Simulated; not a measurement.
# AlGeH₂ (doublet): from Hartree-Fock to the top rungs at a displaced geometry (v1), cc-pVDZ, part 2 of 2

Gaussian basis; cc-pVDZ, core rule «outside noble gas», up to 19 orbitals frozen. The steps go on from the part before.

### 8 CCSDT(Q) on UHF

Contents of in.yaml:

```yaml
crystal:
  periodic: [false, false, false]
  atoms:
    - {symbol: Ge, position_ang: [0.000306, 0.007370, 0.676761]}
    - {symbol: Al, position_ang: [-0.000528, -0.085587, -1.684371]}
    - {symbol: H, position_ang: [0.047436, 1.401812, -0.453577]}
    - {symbol: H, position_ang: [-0.055340, 0.358114, -3.230139]}
basis:
  gaussian: {orbitals: cc-pVDZ}
magnetization: {spin_polarized: true, initial_magnetization: 1}
correlation: {method: ccsdt_q, electrons: outside_noble_gas}
```

Run with:

```bash
> dft run in.yaml --threads 1 --pin off --events-out ev --progress --plain --max-ram 2393MiB
```

Standard output, shortened:

```text
Functional definition: HF
  name "HF"
  cite "Fock, Z. Phys. 61, 126 (1930) doi:10.1007/BF01340294"
  parent pbe
[...]
1070 factors; integrals over basis functions are off by at most 1.9e-7 eV
[...]
mean field -63085.74991364 eV, -2318.3585482692 hartree, gradient 2.2e-6 eV, S^2 0.765628; 4 other end points of the search recorded, 0 dependent functions left out
19 core orbitals not correlated: weight in the atoms' cores, before any rotation towards them, 1.000 or more for the frozen orbitals, at most 0.000 for the correlated occupied ones
reference -63085.74991364 eV, -2318.3585482692 hartree; 5, 4 occupied and 31, 32 virtual orbitals, 1070 factors
second order -3.69009209 eV of doubles, -0.00000000 eV of singles
cycle   1  -4.31291244 eV  change   -6.2e-1 eV  update   9.1e-2
[...]
cycle  20  -4.82086699 eV  change   -2.9e-7 eV  update   8.3e-7
perturbative correction -0.01246704 eV, -0.0004581554 hartree
Total energy: -63090.58324768 eV, -2318.5361700188 hartree
```

Run time: 27 s. Hardware: 1 thread of Arm Neoverse V1, shared host; peak memory 0.27 GiB.

From the report: ⟨S²⟩ of the determinant 0.766 (pure doublet: 0.75); correlation -4.8333 eV; T1 0.028; largest double amplitude 0.09.

### 9 CASSCF and MRCISD+Q, 9 electrons in 10 orbitals

Changes to in.yaml since step 8:

```diff
@@ -9,3 +9,3 @@
   gaussian: {orbitals: cc-pVDZ}
-magnetization: {spin_polarized: true, initial_magnetization: 1}
-correlation: {method: ccsdt_q, electrons: outside_noble_gas}
+magnetization: {spin_polarized: false, initial_magnetization: 1}
+correlation: {method: fic_mrcisd_q, electrons: outside_noble_gas, active_space: {window: {electrons: 9, orbitals: 10}, shells: [{species: Al, l: s, shell: 3}, {species: Al, l: p, shell: 3}, {species: Ge, l: s, shell: 4}, {species: Ge, l: p, shell: 4}, {species: H, l: s, shell: 1}]}}
```

Same command.

Standard output, shortened:

```text
Functional definition: HF
  name "HF"
  cite "Fock, Z. Phys. 61, 126 (1930) doi:10.1007/BF01340294"
  parent pbe
[...]
1070 factors; integrals over basis functions are off by at most 1.9e-7 eV
[...]
mean field -63085.67733809 eV, -2318.3558811668 hartree, gradient 2.8e-6 eV, S^2 0.750000; 0 other end points of the search recorded, 0 dependent functions left out
reference -63085.67733809 eV, -2318.3558811668 hartree; 24, 23 occupied and 31, 32 virtual orbitals, 1070 factors
state -63087.85948696 eV, -2318.4360736586 hartree
contracted CI cycle   1: correlation 0.00000000 eV, 0.0000000000 hartree, residual 1.09e1 eV
contracted CI cycle   2: correlation -2.42834447 eV, -0.0892400132 hartree, residual 2.38e0 eV
contracted CI cycle   3: correlation -2.54349475 eV, -0.0934717081 hartree, residual 5.51e-1 eV
contracted CI cycle   4: correlation -2.54956866 eV, -0.0936949201 hartree, residual 1.47e-1 eV
contracted CI cycle   5: correlation -2.54997134 eV, -0.0937097182 hartree, residual 3.64e-2 eV
contracted CI cycle   6: correlation -2.54999631 eV, -0.0937106359 hartree, residual 9.54e-3 eV
contracted CI cycle   7: correlation -2.54999807 eV, -0.0937107005 hartree, residual 2.58e-3 eV
contracted CI cycle   8: correlation -2.54999820 eV, -0.0937107053 hartree, residual 7.01e-4 eV
state -63087.85948696 eV, -2318.4360736586 hartree; corrected -63090.57766216 eV, -2318.5359647549 hartree
Total energy: -63090.57766216 eV, -2318.5359647549 hartree
Checks for a lower state left out: starts, orbital_swaps
```

Run time: 19 s. Hardware: 1 thread of Arm Neoverse V1, shared host; peak memory 0.82 GiB.

From the report: 52,920 determinants; active occupations 1.98, 1.97, 1.95, 1.92, 0.99, 0.06, 0.04, 0.04, 0.03, 0.02.

### 10 CASSCF and NEVPT4(SD), 9 electrons in 10 orbitals

Contents of in.yaml:

```yaml
crystal:
  periodic: [false, false, false]
  atoms:
    - {symbol: Ge, position_ang: [0.000306, 0.007370, 0.676761]}
    - {symbol: Al, position_ang: [-0.000528, -0.085587, -1.684371]}
    - {symbol: H, position_ang: [0.047436, 1.401812, -0.453577]}
    - {symbol: H, position_ang: [-0.055340, 0.358114, -3.230139]}
basis:
  gaussian: {orbitals: cc-pVDZ}
magnetization: {spin_polarized: false, initial_magnetization: 1}
correlation: {method: fic_nevpt4_sd, electrons: outside_noble_gas, active_space: {window: {electrons: 9, orbitals: 10}, shells: [{species: Al, l: s, shell: 3}, {species: Al, l: p, shell: 3}, {species: Ge, l: s, shell: 4}, {species: Ge, l: p, shell: 4}, {species: H, l: s, shell: 1}]}}
```

Same command.

Standard output:

```text
Functional definition: HF
  name "HF"
  cite "Fock, Z. Phys. 61, 126 (1930) doi:10.1007/BF01340294"
  parent pbe
  exchange = exact_x
  correlation = 0
1070 factors; integrals over basis functions are off by at most 1.9e-7 eV
mean field evaluation 1: about -63085.1569 eV, gradient 7.7e0 eV
mean field evaluation 2: about -63085.1604 eV, gradient 7.7e0 eV
mean field evaluation 4: about -63085.6717 eV, gradient 6.3e-1 eV
mean field evaluation 8: about -63085.6773 eV, gradient 1.1e-3 eV
mean field -63085.67733809 eV, -2318.3558811668 hartree, gradient 2.8e-6 eV, S^2 0.750000; 0 other end points of the search recorded, 0 dependent functions left out
reference -63085.67733809 eV, -2318.3558811668 hartree; 24, 23 occupied and 31, 32 virtual orbitals, 1070 factors
state -63087.85948696 eV, -2318.4360736586 hartree
state -63087.85948696 eV, -2318.4360736586 hartree; corrected -63090.48930323 eV, -2318.5327176241 hartree
Total energy: -63090.48930323 eV, -2318.5327176241 hartree
Checks for a lower state left out: starts, orbital_swaps
```

Wall time 15 s (1 thread of Arm Neoverse V1, shared host); peak memory 0.82 GiB.

From the report: 52,920 determinants; active occupations 1.98, 1.97, 1.95, 1.92, 0.99, 0.06, 0.04, 0.04, 0.03, 0.02.

### 11 CASSCF and NEVPT2, 9 electrons in 10 orbitals

Contents of in.yaml:

```yaml
crystal:
  periodic: [false, false, false]
  atoms:
    - {symbol: Ge, position_ang: [0.000306, 0.007370, 0.676761]}
    - {symbol: Al, position_ang: [-0.000528, -0.085587, -1.684371]}
    - {symbol: H, position_ang: [0.047436, 1.401812, -0.453577]}
    - {symbol: H, position_ang: [-0.055340, 0.358114, -3.230139]}
basis:
  gaussian: {orbitals: cc-pVDZ}
magnetization: {spin_polarized: false, initial_magnetization: 1}
correlation: {method: sc_nevpt2, electrons: outside_noble_gas, active_space: {window: {electrons: 9, orbitals: 10}, shells: [{species: Al, l: s, shell: 3}, {species: Al, l: p, shell: 3}, {species: Ge, l: s, shell: 4}, {species: Ge, l: p, shell: 4}, {species: H, l: s, shell: 1}]}}
```

Launched as before.

Standard output:

```text
Functional definition: HF
  name "HF"
  cite "Fock, Z. Phys. 61, 126 (1930) doi:10.1007/BF01340294"
  parent pbe
  exchange = exact_x
  correlation = 0
1070 factors; integrals over basis functions are off by at most 1.9e-7 eV
mean field evaluation 1: about -63085.1569 eV, gradient 7.7e0 eV
mean field evaluation 2: about -63085.1604 eV, gradient 7.7e0 eV
mean field evaluation 4: about -63085.6717 eV, gradient 6.3e-1 eV
mean field evaluation 8: about -63085.6773 eV, gradient 1.1e-3 eV
mean field -63085.67733809 eV, -2318.3558811668 hartree, gradient 2.8e-6 eV, S^2 0.750000; 0 other end points of the search recorded, 0 dependent functions left out
reference -63085.67733809 eV, -2318.3558811668 hartree; 24, 23 occupied and 31, 32 virtual orbitals, 1070 factors
state -63087.85948696 eV, -2318.4360736586 hartree
state -63087.85948696 eV, -2318.4360736586 hartree; corrected -63089.85818537 eV, -2318.5095244706 hartree
Total energy: -63089.85818537 eV, -2318.5095244706 hartree
Checks for a lower state left out: starts, orbital_swaps
```

Run time: 11 s. Hardware: 1 thread of Arm Neoverse V1, shared host.

From the report: 52,920 determinants; active occupations 1.98, 1.97, 1.95, 1.92, 0.99, 0.06, 0.04, 0.04, 0.03, 0.02.

### 12 Natural occupations

Natural occupations of the CASSCF valence state about the gap (report; correlated orbitals 1 to 10): 1.983, 1.973, 1.947, 1.924, 0.991, 0.063, 0.039, 0.036, 0.029, 0.016. The count of effectively unpaired electrons, Σ n²(2 − n)², is 1.07; a single determinant of this spin has 1.

### 13 All levels against the top one

The yardstick is UCCSDT(Q), where the cluster series has nearly closed. Rows without a time are mean-field rows or come out of runs for another level: lower rungs of the coupled-cluster runs, CASSCF and MRCISD of the multireference runs, or the Hartree-Fock search.

Differences are taken before rounding.

```csv
method,energy from the lowest ROHF (meV),from UCCSDT(Q) (meV),time
ROHF,0.0,+4906.0,
UHF,-72.6,+4833.4,
RMP2,-3780.7,+1125.3,
UMP2,-3762.6,+1143.3,
CISD,-4311.9,+594.1,1.7 s
RCCSD,-4667.2,+238.8,
UCCSD,-4671.2,+234.8,
RCCSD(T),-4852.8,+53.2,3.7 s
UCCSD(T),-4853.4,+52.5,4.7 s
BCCD(T),-4852.4,+53.6,3.9 s
RCCSDT,-4891.9,+14.1,
UCCSDT,-4893.5,+12.5,
RCCSDT(Q),-4903.8,+2.2,27 s
UCCSDT(Q),-4906.0,0,27 s
CASSCF valence,-2182.2,+2723.8,
NEVPT2 valence,-4180.9,+725.1,11 s
NEVPT4(SD) valence,-4812.0,+93.9,15 s
MRCISD valence,-4732.2,+173.8,
MRCISD+Q valence,-4900.4,+5.6,19 s
```

Among the levels timed on like hardware and quicker than the yardstick, those that no quicker one beats, quickest first: CISD (1.7 s, +594.1 meV); RCCSD(T) (3.7 s, +53.2 meV); UCCSD(T) (4.7 s, +52.5 meV); MRCISD+Q valence (19 s, +5.6 meV); RCCSDT(Q) (27 s, +2.2 meV).

### 14 Summary of results

What follows sums up all 2 parts.

```
                         quantity                                        value
    UCCSDT(Q) from the ROHF energy                                   -4.9060 eV
              RMP2 from UCCSDT(Q)                                  +1125.3 meV
              UMP2 from UCCSDT(Q)                                  +1143.3 meV
             RCCSD from UCCSDT(Q)                                   +238.8 meV
          RCCSD(T) from UCCSDT(Q)                                    +53.2 meV
          UCCSD(T) from UCCSDT(Q)                                    +52.5 meV
         RCCSDT(Q) from UCCSDT(Q)                                     +2.2 meV
    NEVPT2 valence from UCCSDT(Q)                                   +725.1 meV
NEVPT4(SD) valence from UCCSDT(Q)                                    +93.9 meV
  MRCISD+Q valence from UCCSDT(Q)                                     +5.6 meV
levels within 1 kcal/mol (43 meV)  RCCSDT, UCCSDT, RCCSDT(Q), MRCISD+Q valence
                    T1 diagnostic                                        0.024
   effectively unpaired electrons                                         1.07
```

What this shows: RCCSD(T) misses by +53.2 meV, 1.1 % of the correlation energy. One determinant dominates. Of the multireference levels listed MRCISD+Q valence comes nearest in total energy (+5.6 meV), which doesn't show that its space is the better one. These misses are within one basis, not against nature; the frozen cores of restricted and unrestricted runs differ, which can shift their rows.

With open shells the CI space here admits some higher excitations, so it is larger than plain CISD.

For cost: RCCSDT(Q) gets within 2.2 meV in 27 s, where UCCSDT(Q) took 27 s; the quickest level in the cost chart, CISD, takes 1.7 s and misses by 594.1 meV.
